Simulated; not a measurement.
Program: an electronic-structure code.

Input:

```yaml
accuracy: low
crystal:
  lattice:
    - [0.0, 7.467514, 5.237983]
    - [5.340238, 0.0, 5.237983]
    - [5.340238, 7.467514, 0.0]
  atoms:
    - { symbol: W, position: [-0.01985313, 0.52821397, 0.01001031] }
    - { symbol: W, position: [0.27051989, 0.76545394, 0.22231369] }
    - { symbol: W, position: [0.26818069, 0.26666766, 0.23973651] }
    - { symbol: W, position: [0.0115764, 0.02166826, -0.01573058] }
    - { symbol: O, position: [0.18556525, 0.52268153, 0.27234922] }
    - { symbol: O, position: [0.24263134, 0.43026613, 0.7852734] }
    - { symbol: O, position: [0.3201902, 0.97552028, 0.21798829] }
    - { symbol: O, position: [0.24322989, 1.06372157, 0.72733751] }
    - { symbol: O, position: [0.03824171, 0.1505948, 0.50056894] }
    - { symbol: O, position: [0.45350817, 0.76177952, 0.51595703] }
    - { symbol: O, position: [0.47125119, 0.32634048, 0.96805424] }
    - { symbol: O, position: [1.05039096, 0.7261923, -0.00010276] }
    - { symbol: O, position: [0.66112384, 0.41934979, 0.58665547] }
    - { symbol: O, position: [0.010845, 0.33580188, 0.22508819] }
    - { symbol: O, position: [0.4148935, 0.19329241, 0.32999351] }
    - { symbol: O, position: [0.84874708, 0.0512918, 0.90062842] }
    - { symbol: W, position: [0.50923437, -0.02109714, 0.50141442] }
    - { symbol: W, position: [0.74351942, 0.23480548, 0.76722489] }
    - { symbol: W, position: [0.75797183, 0.7211997, 0.74638969] }
    - { symbol: W, position: [0.47873376, 0.49382024, 0.52660314] }
    - { symbol: O, position: [0.65752997, 0.01376038, 0.75302736] }
    - { symbol: O, position: [0.76938434, -0.05377572, 0.26901146] }
    - { symbol: O, position: [0.82728351, 0.45197452, 0.73858379] }
    - { symbol: O, position: [0.71028072, 0.5587816, 0.24407403] }
    - { symbol: O, position: [0.53637411, 0.67024609, 0.01820349] }
    - { symbol: O, position: [-0.05839456, 0.26811398, 1.01745252] }
    - { symbol: O, position: [0.94961389, 0.87027052, 0.45382814] }
    - { symbol: O, position: [0.5856524, 0.21491759, 0.47824418] }
    - { symbol: O, position: [0.19230779, 0.911825, 0.05707221] }
    - { symbol: O, position: [0.59904347, 0.79884173, 0.6521598] }
    - { symbol: O, position: [0.90293174, 0.67505499, 0.83601052] }
    - { symbol: O, position: [0.31658731, 0.61766176, 0.42854496] }
    - { symbol: W, position: [0.83515555, 0.15982504, 0.47157101] }
basis:
  ecutwfc: 420.0
kpoints:
  mp_grid: { grid: [2, 2, 2] }
hamiltonian:
  xc: pbe
  pseudopotentials: { kind: paw, paw: { folder: soft_1 } }
scf:
  occupations: { method: fermi_dirac, width: 0.02 }
  lower_state_search: "off"
  max_iter: 92
md:
  timestep: -0.5
  n_steps: 25
  ensemble: nve
  temperature: 840.0
  initial_velocities: maxwell_boltzmann
  seed: 790337
```

Launched with:

```bash
$ dft run input.yaml --threads 4 --pin off --max-ram 10240MiB --backend cpu --events-out ev --progress --plain --runs-dir out
```

Q: What happens when this is run?

A: The input was rejected before any iteration.

```
Error: invalid value for `md.timestep`: must be finite and > 0; got -0.5 fs
```

Run time: the PBE dynamics run behind this (33 atoms in its input) lasted 0.03 s of wall time on 4 threads of Arm Neoverse V1. The host was shared with other jobs. The program was a development build.
